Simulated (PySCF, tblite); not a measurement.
# SF₆: geometry, vibrations

Aim: compute the geometry, vibrations of SF₆ (`F[S@OH5](F)(F)(F)(F)F`).

Computed with tblite 0.8.0 and PySCF 2.14.0 and routines of our own; the level stands in each step. Atoms count from 0.

**What is known from experiment.**

The fluorine K-edge absorption of SF₆ gas was measured by photoion yield, with the photon energy calibrated against the Kγ line of helium-like oxygen. The first resonance, a₁g, lies at 688.448 ± 0.06 eV [1]. Earlier measurements tabulated with it fall within about 0.6 eV on either side [1]. Further peaks follow at 692.082, 694.217 and 696.296 eV, each ± 0.06 eV [1], and a t₂g resonance at 699.446 eV [3]. The middle three are blends, so each maximum is better compared with a simulated band than with a single transition. The accompanying TDDFT spectrum was shifted to match the first resonance [3], and therefore does not test its absolute energy.

For F 1s ionisation, an earlier XPS value of 694.6 eV is quoted beside an edge energy about 2.4 eV higher from the calibrated work [1]. The XPS value is the closer to the usual figure of about 695 eV. If it holds, the 696.296 eV peak lies above the threshold.

Hard X-ray photoelectron spectra of the gas show states with two 1s holes and one electron promoted to an empty valence orbital. Relative to the neutral ground state, the fluorine peaks lie near 1478.5 and 1485.0 eV, and the sulphur peak near 5168.5 eV with a shoulder near 5171.0 eV, all ± 0.7 eV [4]. Relativity raises the sulphur energies appreciably, so a calculation must include it.

Potassium-ion energy loss in K + SF₆ collisions gives vertical electron affinities of −2.77 ± 0.14 and −6.33 ± 0.10 eV from fitted peaks [2]. The second is related to a dissociative attachment resonance near 5.4 eV that yields F⁻, a mismatch of 0.9 eV being considered acceptable [2].

A weak feature at lower energy loss gives 0.95 ± 0.11 eV, attributed to intact SF₆⁻ and found to agree with earlier adiabatic affinities [2]. Its reading as a vertical affinity is doubtful, because the S–F bonds lengthen markedly on attachment. An earlier adiabatic value of 0.32 ± 0.15 eV at 0 K, also quoted there [2], is far below the usual value of about 1.0 eV.

Sources

[1] "A new benchmark of soft X-ray transition energies of Ne, CO2, and SF6: paving a pathway towards ppm accuracy" (2022, doi:10.1140/epjd/s10053-022-00355-0)
[2] "SF6 Negative Ion Formation in Charge Transfer Experiments" (2024, doi:10.3390/molecules29174118)
[3] "A new benchmark of soft X-ray transition energies of Ne, CO$_2$, and SF$_6$: paving a pathway towards ppm accuracy" (2022, arXiv:2203.03725)
[4] "Cationic double K-hole pre-edge states of CS2 and SF6" (2017, doi:10.1038/s41598-017-13607-6)

This is context; the session makes no direct comparison.

### 1 The system as given

7 atoms, charge 0, multiplicity 1; geometry from: start built from the parent or by distance geometry.

### 2 Relaxing the molecule with GFN2-xTB

The job: settings as JSON, then the geometry in Å.

```
{"job": {"kind": "relax", "xc": "GFN2-xTB", "basis": "xTB"}, "charge": 0, "multiplicity": 1}
F     -0.062300    -1.187200    -0.850800
S      0.299400    -0.010800     0.413600
F      1.862300    -0.141500    -0.124500
F     -0.682300    -1.127900     0.341800
F     -0.401700     0.748000    -0.558500
F      0.351400     1.409000     0.686600
F     -1.360200     0.320200     0.937200
```

On the command line:

```sh
> OMP_NUM_THREADS=1 python redox_run.py task.json out
```

This one command runs all jobs of the session in turn.

Standard output:

```text
step      E/eV     max force
  0    -847.08816   19.316
  1    -856.03570    6.877
  2    -857.85584    3.183
  3    -858.93650    2.115
  4    -859.30725    1.715
  5    -859.55080    1.773
  6    -859.89930    2.463
  7    -860.26992    2.431
  8    -860.75845    2.396
  9    -861.16648    3.758
 10    -861.46301    1.953
 11    -861.72634    2.404
 12    -861.86575    1.928
 13    -862.09505    1.514
 14    -862.30596    1.512
 15    -862.44819    1.322
 16    -862.59978    1.774
 17    -862.67649    1.333
 18    -862.76678    1.068
 19    -862.80830    0.962
 20    -863.11813    1.881
 21    -863.30515    3.590
 22    -863.50695    3.158
 23    -863.87666    1.549
 24    -863.95282    0.901
 25    -863.99558    0.692
 26    -864.04745    0.896
 27    -864.08207    0.434
 28    -864.09062    0.322
 29    -864.09635    0.224
 30    -864.09993    0.190
 31    -864.10225    0.113
 32    -864.10271    0.050
 33    -864.10288    0.031
 34    -864.10296    0.020
 35    -864.10300    0.014
 36    -864.10301    0.008
```

The steps of the relaxation: (not every step is listed)

```csv
step,energy from step 0 (eV),largest force (eV/Å)
0,0.0000,19.3161
1,-8.9475,6.8770
2,-10.7677,3.1831
3,-11.8483,2.1152
4,-12.2191,1.7152
5,-12.4626,1.7726
6,-12.8111,2.4627
7,-13.1818,2.4314
8,-13.6703,2.3956
10,-14.3749,1.9535
12,-14.7776,1.9282
14,-15.2178,1.5125
16,-15.5116,1.7743
18,-15.6786,1.0680
20,-16.0300,1.8806
22,-16.4188,3.1583
24,-16.8647,0.9006
26,-16.9593,0.8962
28,-17.0025,0.3216
30,-17.0118,0.1903
31,-17.0141,0.1132
32,-17.0145,0.0503
33,-17.0147,0.0306
34,-17.0148,0.0201
35,-17.0148,0.0141
36,-17.0149,0.0083
```

Distances of close pairs at the start and the end, largest changes first:

```csv
bond,before (Å),after (Å),change (Å)
F0–F3,1.345,2.249,+0.903
S1–F6,1.771,1.590,-0.181
F0–S1,1.764,1.590,-0.174
S1–F4,1.419,1.590,+0.172
S1–F5,1.447,1.591,+0.144
S1–F3,1.489,1.590,+0.102
S1–F2,1.658,1.590,-0.068
```

The end geometry stands in the next job.

### 3 Harmonic vibrations with GFN2-xTB

The job: settings as JSON, then the geometry in Å.

```
{"job": {"kind": "ir", "xc": "GFN2-xTB", "basis": "xTB"}, "charge": 0, "multiplicity": 1}
F     -0.386981    -1.109184    -0.949217
S      0.001018     0.001359     0.120814
F      1.541434    -0.223085    -0.204830
F      0.077879    -1.114920     1.251110
F     -0.075128     1.117418    -1.009692
F      0.387962     1.112677     1.190987
F     -1.539516     0.225544     0.446265
```

Standard output:

```text
mode    cm-1     km/mol
  1     254.6      0.00
  2     254.9      0.00
  3     255.0      0.00
  4     388.9      0.00
  5     388.9      0.00
  6     389.0      0.00
  7     452.6    120.60
  8     452.7    120.57
  9     452.9    120.64
 10     535.3      0.00
 11     575.7      0.00
 12     575.8      0.00
 13     824.0    675.17
 14     824.1    675.09
 15     824.1    675.11
ZPE 44.551  H(298)-E 64.829  G(298)-E -28.046 kJ/mol  S 311.50 J/(mol K)
```

The strongest bands and the atoms that carry them (share of the mass-weighted mode):

```csv
cm⁻¹,km/mol,atoms
453,120.6,"S1 16 %, F5 15 %, F0 15 %, F4 14 %"
453,120.6,"S1 16 %, F2 16 %, F6 16 %, F4 14 %"
453,120.6,"S1 16 %, F5 15 %, F0 15 %, F6 14 %"
824,675.2,"S1 62 %, F4 13 %, F3 13 %"
824,675.1,"S1 62 %, F2 14 %, F6 14 %"
824,675.1,S1 62 %
```

### 4 Relaxing the molecule at PBE0-D3(BJ)/def2-SVP

The job, as its differences from that of step 3:

```diff
@@ -1,2 +1,2 @@
-{"job": {"kind": "ir", "xc": "GFN2-xTB", "basis": "xTB"}, "charge": 0, "multiplicity": 1}
+{"job": {"xc": "PBE0", "basis": "def2-SVP", "d3": "d3bj", "grid": 1, "kind": "geom"}, "charge": 0, "multiplicity": 1}
 F     -0.386981    -1.109184    -0.949217
```

Standard output:

```text
step   0  E = -995.83923268  max force = 0.007653
step   1  E = -995.83845167  max force = 0.012405
step   2  E = -995.83904826  max force = 0.010130
step   3  E = -995.83925509  max force = 0.007405
step   4  E = -995.83924661  max force = 0.007440
step   5  E = -995.83936728  max force = 0.006352
step   6  E = -995.83937915  max force = 0.007105
step   7  E = -995.83941565  max force = 0.006584
step   8  E = -995.83941075  max force = 0.006317
step   9  E = -995.83943449  max force = 0.006342
step  10  E = -995.83946092  max force = 0.006067
step  11  E = -995.83947419  max force = 0.006196
step  12  E = -995.83950181  max force = 0.005629
step  13  E = -995.83955867  max force = 0.004719
step  14  E = -995.83960672  max force = 0.003578
step  15  E = -995.83962120  max force = 0.003780
step  16  E = -995.83966974  max force = 0.002405
step  17  E = -995.83967972  max force = 0.002119
step  18  E = -995.83968622  max force = 0.001625
step  19  E = -995.83969826  max force = 0.001354
step  20  E = -995.83969932  max force = 0.001087
step  21  E = -995.83970582  max force = 0.000588
step  22  E = -995.83970799  max force = 0.000385
optimisation converged
```

Run time: 78 s. Hardware: 1 thread of Arm Neoverse V1, shared host; peak memory 0.43 GiB.

Relaxation path: (the energy doesn't fall at every step)

```csv
step,energy from step 0 (eV),largest force component (eV/Å)
0,0.0000,0.3935
1,0.0213,0.6379
2,0.0050,0.5209
3,-0.0006,0.3808
4,-0.0004,0.3826
5,-0.0037,0.3266
6,-0.0040,0.3654
7,-0.0050,0.3386
8,-0.0048,0.3248
9,-0.0055,0.3261
10,-0.0062,0.3120
11,-0.0066,0.3186
12,-0.0073,0.2895
13,-0.0089,0.2427
14,-0.0102,0.1840
15,-0.0106,0.1944
16,-0.0119,0.1237
17,-0.0122,0.1090
18,-0.0123,0.0836
19,-0.0127,0.0696
20,-0.0127,0.0559
21,-0.0129,0.0302
22,-0.0129,0.0198
```

Distances of close pairs at the start and the end, largest changes first:

```csv
bond,before (Å),after (Å),change (Å)
S1–F5,1.591,1.581,-0.010
S1–F3,1.590,1.581,-0.010
S1–F4,1.590,1.581,-0.010
S1–F6,1.590,1.581,-0.010
S1–F2,1.590,1.581,-0.009
F0–S1,1.590,1.581,-0.009
```

The end geometry stands in the next job.

```csv
at the end point,value
point group (found at 0.08 Å tolerance),Oh
"rotational constants (GHz, main isotopes)","2.662, 2.661, 2.660"
dipole moment (D),0.00
```

### 5 Harmonic vibrations (SF6): PBE0-D3(BJ)/def2-SVP

The job: settings as JSON, then the geometry in Å.

```
{"job": {"xc": "PBE0", "basis": "def2-SVP", "d3": "d3bj", "grid": 2, "kind": "hessian"}, "charge": 0, "multiplicity": 1}
F      0.111602     1.198225    -0.906361
S      0.000970     0.001512     0.120799
F     -1.512350    -0.207047    -0.286103
F     -0.442071     1.013530     1.251525
F      0.444464    -1.010180    -1.010010
F     -0.110590    -1.195629     1.147316
F      1.514206     0.209423     0.528283
```

Standard output:

```text
coarse grid: 8144 points
cycle   1  E = -995.3987482408  dE =  1.882e+00  |g| = 1.376e+00  |ddm| = 3.243e+00
cycle   2  E = -995.0226708258  dE =  3.761e-01  |g| = 2.092e+00  |ddm| = 2.711e+00
cycle   3  E = -995.7311138491  dE = -7.084e-01  |g| = 1.077e-02  |ddm| = 1.621e+00
cycle   4  E = -995.7311452755  dE = -3.143e-05  |g| = 3.023e-03  |ddm| = 1.713e-02
cycle   5  E = -995.7311463355  dE = -1.060e-06  |g| = 1.074e-03  |ddm| = 1.927e-03
final grid: 81376 points
cycle   6  E = -995.8397049074  dE = -1.662e-05  |g| = 3.219e-03  |ddm| = 1.477e-02
cycle   7  E = -995.8397035915  dE =  1.316e-06  |g| = 4.252e-03  |ddm| = 5.229e-03
cycle   8  E = -995.8397065459  dE = -2.954e-06  |g| = 4.249e-04  |ddm| = 3.238e-03
cycle   9  E = -995.8397065720  dE = -2.611e-08  |g| = 1.170e-04  |ddm| = 3.531e-04
cycle  10  E = -995.8397065738  dE = -1.843e-09  |g| = 5.690e-05  |ddm| = 1.152e-04
cycle  11  E = -995.8397065743  dE = -4.952e-10  |g| = 1.604e-06  |ddm| = 3.694e-05
cycle  12  E = -995.8397065743  dE = -8.413e-12  |g| = 2.106e-07  |ddm| = 1.825e-06
converged SCF energy = -995.8397065743

mode    cm-1
  1     346.5
  2     346.6
  3     346.8
  4     507.9
  5     508.0
  6     508.2
  7     608.0
  8     608.0
  9     608.3
 10     689.2
 11     689.3
 12     787.3
 13    1044.8
 14    1045.0
 15    1045.1
ZPE 57.954  H(298)-E 74.763  G(298)-E -12.138 kJ/mol  S 291.47 J/(mol K)
```

Run time: 94 s. Hardware: 1 thread of Arm Neoverse V1, shared host; peak memory 1.5 GiB.

Zero-point energy 57.95 kJ/mol (xTB gave 44.55).

### 6 What came out

| quantity | value |
| --- | --- |
| strongest single infrared mode (GFN2-xTB) | 824 cm⁻¹, 675 km/mol |
| zero-point energy (GFN2-xTB) | 10.6 kcal/mol |
| point group | Oh |
| rotational constants (main isotopes) | 2.66, 2.66, 2.66 GHz |

In words: No mode is imaginary among the 15: a minimum at this level. GFN2-xTB is a fitted tight-binding method: band positions and strengths are rough. Its intensities can rank the bands wrongly. The optimisation took 22 steps and gained 0.013 eV; among the close pairs (by a distance rule), S1–F5 changed most, from 1.591 to 1.581 Å (PBE0/def2-SVP).
